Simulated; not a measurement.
# Ca: single points about a listed cell, part 2 of 2

A set of self-consistent runs on Ca under moves of single atoms, random distortions, further strains and shifts, swapped elements, distortions that keep the symmetry, to map its energy surface near the listed cell.

DFT PBEsol, scalar-relativistic, plane waves, PAW. The steps go on from the part before.

## Step 7: Substitution of an element, cell strained: Ca → Mg, first probe

The COD cell was measured well above room temperature, so it is larger than a cold one.

Against the listed cell: Mg takes all sites of Ca, and lengths are scaled by 0.881 as a first guess of the size; strain xx, yy, zz, yz, xz, xy = -2.0, -2.0, -5.0, +0.0, +0.0, +0.0 %.

Input file input.yaml:

```yaml
crystal:
  lattice:
    - [3.4353965123, 0.0, 0.0]
    - [-1.7176982562, 2.9751406518, 0.0]
    - [0.0, 0.0, 5.4555748068]
  atoms:
    - { symbol: Mg, position: [0.3333333333, 0.6666666667, 0.25] }
    - { symbol: Mg, position: [0.6666666667, 0.3333333333, 0.75] }
basis:
  ecutwfc: 420
kpoints:
  mp_grid: { grid: [6, 6, 4] }
hamiltonian:
  xc: pbesol
scf:
  occupations: { method: gaussian, width: 0.1 }
output:
  forces: true
  stress: true
  eigenvalues: true
```

On the command line:

```
$ dft run input.yaml --threads 1 --pin off --max-ram 1331MiB --backend cpu --events-out ev --progress --plain --runs-dir out
```

Standard output, shortened:

```text
Warning: RAYON_NUM_THREADS=1 ignored (pool sized by the plan → 1); use --threads N
[...]
Pseudopotentials: kind: paw
Pseudopotential: Mg, paw, valence charge 10, recommended cutoff 420 eV (normal), Mg.paw
Functional definition: PBEsol
[...]
Crystal: 2 atoms, lattice volume = 55.760 Å³
Basis set: ecut = 420 eV, 1087 PW (Γ), exchange–correlation on 48×48×80 points (8 copies of the dense FFT grid, shifted against one another)
Bands: 14, of which v1, the nominal top of the filled ones, is band 10 counted from 1 (9 counted from 0)
Symmetry: 24 space group operations
Space group: P63/mmc (ITA 194), of the structure as read, at distance tolerance 3.8e-5 Å
k-points: 21 of 144
[...]
SCF iter   1: F=—  HF=-3823.834256 eV  |F-HF|=—  |Δ(HF+E_count)|=         —  Δρ=1.69e-3  dr2=1.55e-3  ethr=1.77e-3  ⟨swp⟩=5.0  Hψ=1474  notcnv=0
[...]
SCF iter   6: F=-3823.832947 eV  HF=-3823.832947 eV  |F-HF|=2.64e-8  |Δ(HF+E_count)|=   5.62e-7  Δρ=8.28e-6  dr2=1.19e-8  ethr=5.00e-10  ⟨swp⟩=5.2  Hψ=1328  notcnv=0
[...]
SCF converged after 6 iterations
Free energy (F): -3823.832947 eV
[...]
E sigma→0 (E₀):  -3823.830121 eV
Entropy (-TS):   -0.005653 eV (-2.827 meV/atom)
Fermi energy:    4.056944 eV
[...]
--- Forces (eV/Å), atoms counted from 1 ---
  atom   1  Mg    -0.00000000    -0.00000000     0.00000000
  atom   2  Mg     0.00000000     0.00000000     0.00000000
[...]
--- Stress (GPa, compression-positive) ---
       -5.162613      -0.000000       0.000000
        0.000000      -5.162613       0.000000
        0.000000       0.000000      -5.314798
  P = ⅓ Tr σ = -5.2133 GPa (-52.133 kbar)
--- Band table (eV; the first three rows and the last of 21) ---
  k-point 0: bands = ["-71.8167", "-71.8155", "-38.7677", "-38.7518", "-38.7507", "-38.7507", "-38.7480", "-38.7480", "-1.9884", "2.8699", "3.0875", "13.4910", "13.4910", "13.7851"]
[...]
```

It took 0.8 s on 1 thread of an x86-64 CPU, shared host; peak memory 0.34 GiB.

## Step 8: One element swapped, cell strained: Ca → Mg

Edit input.yaml of step 7 so:

```diff
@@ -11,3 +11,3 @@
 kpoints:
-  mp_grid: { grid: [6, 6, 4] }
+  mp_grid: { grid: [15, 15, 8] }
 hamiltonian:
```

On the command line:

```
$ dft run input.yaml --threads 1 --pin off --max-ram 1331MiB --backend cpu --events-out ev --progress --plain --runs-dir out
```

Standard output, shortened:

```text
Warning: RAYON_NUM_THREADS=1 ignored (pool sized by the plan → 1); use --threads N
[...]
[... 3 set-up lines as earlier in the session ...]
[...]
Crystal: 2 atoms, lattice volume = 55.760 Å³
Basis set: ecut = 420 eV, 1087 PW (Γ), exchange–correlation on 48×48×80 points (8 copies of the dense FFT grid, shifted against one another)
Bands: 14, of which v1, the nominal top of the filled ones, is band 10 counted from 1 (9 counted from 0)
[... 2 set-up lines as earlier in the session ...]
k-points: 135 of 1800
[...]
SCF iter   1: F=—  HF=-3823.897945 eV  |F-HF|=—  |Δ(HF+E_count)|=         —  Δρ=1.37e-3  dr2=5.93e-4  ethr=1.77e-3  ⟨swp⟩=5.0  Hψ=9470  notcnv=0
[...]
SCF iter   6: F=-3823.896814 eV  HF=-3823.896814 eV  |F-HF|=2.00e-8  |Δ(HF+E_count)|=   1.56e-6  Δρ=7.12e-6  dr2=8.94e-9  ethr=5.00e-10  ⟨swp⟩=3.2  Hψ=7541  notcnv=0
[...]
SCF converged after 6 iterations
Free energy (F): -3823.896814 eV
[...]
E sigma→0 (E₀):  -3823.894027 eV
Entropy (-TS):   -0.005574 eV (-2.787 meV/atom)
Fermi energy:    4.138880 eV
[...]
--- Forces (eV/Å), atoms counted from 1 ---
  atom   1  Mg    -0.00000000    -0.00000000     0.00000000
  atom   2  Mg     0.00000000     0.00000000     0.00000000
[...]
--- Stress (GPa, compression-positive) ---
       -5.179006       0.000000       0.000000
        0.000000      -5.179006       0.000000
        0.000000       0.000000      -5.070318
  P = ⅓ Tr σ = -5.1428 GPa (-51.428 kbar)
--- Band table (eV; the first three rows and the last of 135) ---
  k-point 0: bands = ["-71.8051", "-71.8039", "-38.7533", "-38.7409", "-38.7409", "-38.7382", "-38.7382", "-38.7375", "-1.9886", "2.8721", "3.0848", "13.4912", "13.4912", "13.7846"]
[...]
```

Wall time 2.7 s (1 thread of an x86-64 CPU, shared host); peak memory 0.41 GiB.

## Step 9: A change within a subgroup

What differs from the listed cell: strain xx, yy, zz, yz, xz, xy = -2.8, -2.8, +6.2, +0.0, +0.0, +0.0 %; atoms moved by 0.10 Å root mean square, at most 0.10 Å.

Input file input.yaml:

```yaml
crystal:
  lattice:
    - [3.8703505338, 0.0, 0.0]
    - [-1.9351752669, 3.3518218838, 0.0]
    - [0.0, 0.0, 6.927174]
  atoms:
    - { symbol: Ca, position: [0.3333333333, 0.6666666667, 0.2346625767] }
    - { symbol: Ca, position: [0.6666666667, 0.3333333333, 0.7653374233] }
basis:
  ecutwfc: 420
kpoints:
  mp_grid: { grid: [12, 12, 6] }
hamiltonian:
  xc: pbesol
scf:
  occupations: { method: gaussian, width: 0.1 }
output:
  forces: true
  stress: true
  eigenvalues: true
```

On the command line:

```
$ dft run input.yaml --threads 1 --pin off --max-ram 1331MiB --backend cpu --events-out ev --progress --plain --runs-dir out
```

Standard output, shortened:

```text
Warning: RAYON_NUM_THREADS=1 ignored (pool sized by the plan → 1); use --threads N
[...]
[... 3 set-up lines as earlier in the session ...]
[...]
Crystal: 2 atoms, lattice volume = 89.864 Å³
Basis set: ecut = 420 eV, 1787 PW (Γ), exchange–correlation on 54×54×96 points (8 copies of the dense FFT grid, shifted against one another)
Bands: 14, of which v1, the nominal top of the filled ones, is band 10 counted from 1 (9 counted from 0)
[... 1 set-up line as earlier in the session ...]
Space group: P-3m1 (ITA 164), of the structure as read, at distance tolerance 4.5e-5 Å
k-points: 100 of 864
[...]
SCF iter   1: F=—  HF=-3587.363409 eV  |F-HF|=—  |Δ(HF+E_count)|=         —  Δρ=2.44e-3  dr2=7.49e-3  ethr=1.77e-3  ⟨swp⟩=7.4  Hψ=9257  notcnv=0
[...]
SCF iter   6: F=-3587.361990 eV  HF=-3587.361990 eV  |F-HF|=5.75e-9  |Δ(HF+E_count)|=   3.01e-9  Δρ=4.94e-6  dr2=3.74e-8  ethr=5.00e-10  ⟨swp⟩=5.3  Hψ=6674  notcnv=0
[...]
SCF converged after 6 iterations
Free energy (F): -3587.361990 eV
[...]
E sigma→0 (E₀):  -3587.355644 eV
Entropy (-TS):   -0.012693 eV (-6.346 meV/atom)
Fermi energy:    4.500405 eV
[...]
--- Forces (eV/Å), atoms counted from 1 ---
  atom   1  Ca     0.00000000    -0.00000000     0.17738425
  atom   2  Ca     0.00000000     0.00000000    -0.17738425
[...]
--- Stress (GPa, compression-positive) ---
       -0.542151       0.000000       0.000000
       -0.000000      -0.542151      -0.000000
        0.000000      -0.000000      -2.806819
  P = ⅓ Tr σ = -1.2970 GPa (-12.970 kbar)
--- Band table (eV; the first three rows and the last of 100) ---
  k-point 0: bands = ["-37.5304", "-37.5227", "-18.6226", "-18.5367", "-18.5367", "-18.5315", "-18.5262", "-18.5262", "0.5308", "3.1356", "3.9529", "6.3607", "6.7364", "6.7364"]
[...]
```

It took 6.2 s on 1 thread of an x86-64 CPU, shared host; peak memory 0.45 GiB.

## Step 10: A random distortion, cell strained

What differs from the listed cell: strain xx, yy, zz, yz, xz, xy = +3.2, +2.7, +2.5, +0.4, +0.4, -0.5 %; atoms moved by 0.10 Å root mean square, at most 0.10 Å.

Input file input.yaml:

```yaml
crystal:
  lattice:
    - [4.1062053054, -0.0198999976, 0.0144871983]
    - [-2.0703365562, 3.5505175933, 0.0076464935]
    - [0.0237328, 0.0281664, 6.6814352]
  atoms:
    - { symbol: Ca, position: [0.309798154, 0.6627470672, 0.2424187117] }
    - { symbol: Ca, position: [0.690201846, 0.3372529328, 0.7575812883] }
basis:
  ecutwfc: 420
kpoints:
  mp_grid: { grid: [10, 10, 6] }
hamiltonian:
  xc: pbesol
scf:
  occupations: { method: gaussian, width: 0.1 }
output:
  forces: true
  stress: true
  eigenvalues: true
```

On the command line:

```
$ dft run input.yaml --threads 1 --pin off --max-ram 1331MiB --backend cpu --events-out ev --progress --plain --runs-dir out
```

Standard output, shortened:

```text
Warning: RAYON_NUM_THREADS=1 ignored (pool sized by the plan → 1); use --threads N
[...]
[... 3 set-up lines as earlier in the session ...]
[...]
Crystal: 2 atoms, lattice volume = 97.131 Å³
Basis set: ecut = 420 eV, 1887 PW (Γ), exchange–correlation on 60×60×90 points (8 copies of the dense FFT grid, shifted against one another)
Bands: 14, of which v1, the nominal top of the filled ones, is band 10 counted from 1 (9 counted from 0)
[... 1 set-up line as earlier in the session ...]
Space group: P-1 (ITA 2), of the structure as read, at distance tolerance 4.6e-5 Å
k-points: 304 of 600
[...]
SCF iter   1: F=—  HF=-3587.323956 eV  |F-HF|=—  |Δ(HF+E_count)|=         —  Δρ=2.18e-3  dr2=6.25e-3  ethr=1.77e-3  ⟨swp⟩=7.5  Hψ=28812  notcnv=0
[...]
SCF iter   6: F=-3587.322332 eV  HF=-3587.322332 eV  |F-HF|=1.11e-9  |Δ(HF+E_count)|=   1.80e-8  Δρ=2.77e-6  dr2=1.00e-8  ethr=5.00e-10  ⟨swp⟩=5.7  Hψ=19893  notcnv=0
[...]
SCF converged after 6 iterations
Free energy (F): -3587.322332 eV
[...]
E sigma→0 (E₀):  -3587.315280 eV
Entropy (-TS):   -0.014104 eV (-7.052 meV/atom)
Fermi energy:    4.030664 eV
[...]
--- Forces (eV/Å), atoms counted from 1 ---
  atom   1  Ca     0.06574306     0.01278757     0.09605897
  atom   2  Ca    -0.06574306    -0.01278757    -0.09605897
[...]
--- Stress (GPa, compression-positive) ---
       -2.419615       0.262568      -0.003878
        0.262568      -2.398945      -0.051477
       -0.003878      -0.051477      -2.067491
  P = ⅓ Tr σ = -2.2954 GPa (-22.954 kbar)
--- Band table (eV; the first three rows and the last of 304) ---
  k-point 0: bands = ["-38.2185", "-38.2110", "-19.3039", "-19.2393", "-19.2325", "-19.2240", "-19.2234", "-19.2182", "0.1845", "3.0163", "3.7367", "6.0562", "6.0706", "6.1090"]
[...]
```

Run time: 12 s. Hardware: 1 thread of an x86-64 CPU, shared host; peak memory 0.65 GiB.

## Step 11: Summary of results

The summary covers parts 1 to 2.

| step | case | energy (meV/atom) | pressure (GPa) | largest force (eV/Å) | gap on the mesh (eV) |
| --- | --- | --- | --- | --- | --- |
| 2 | a distortion of lower symmetry | +0.0 | -1.9 | 0.20 | 0.00 |
| 3 | one atom moved | -35.3* | -1.4 | 0.05 | 0.00 |
| 4 | a distortion that keeps the symmetry | -52.4* | 0.0 | 0.00 | 0.00 |
| 5 | a distortion of lower symmetry | -17.0* | -0.6 | 0.43 | 0.00 |
| 6 | a change within a subgroup | +75.5 | -2.5 | 0.23 | 0.00 |
| 8 | one element swapped, cell strained: Ca → Mg | n/a | -5.1 | 0.00 | 0.00 |
| 9 | a change within a subgroup | -5.0* | -1.3 | 0.18 | 0.00 |
| 10 | a random distortion, cell strained | +15.2 | -2.3 | 0.12 | 0.00 |

Energies are counted from step 2, with the smearing taken to zero; a star marks another k mesh, which can shift energies by itself, so starred rows don't rank against the others. Other atoms or functionals have another zero of energy (n/a). A gap of 0.00 means none on the mesh at this level.

In words: Among the distorted cells of the listed formula and level the largest force, 0.43 eV/Å, comes in step 5, shared by 2 atoms. The pressure is 0.0 GPa in the smallest cell and -2.5 GPa in the largest; between them shape and moved atoms count too. The distorted cells of the listed formula and level show no gap on the mesh.
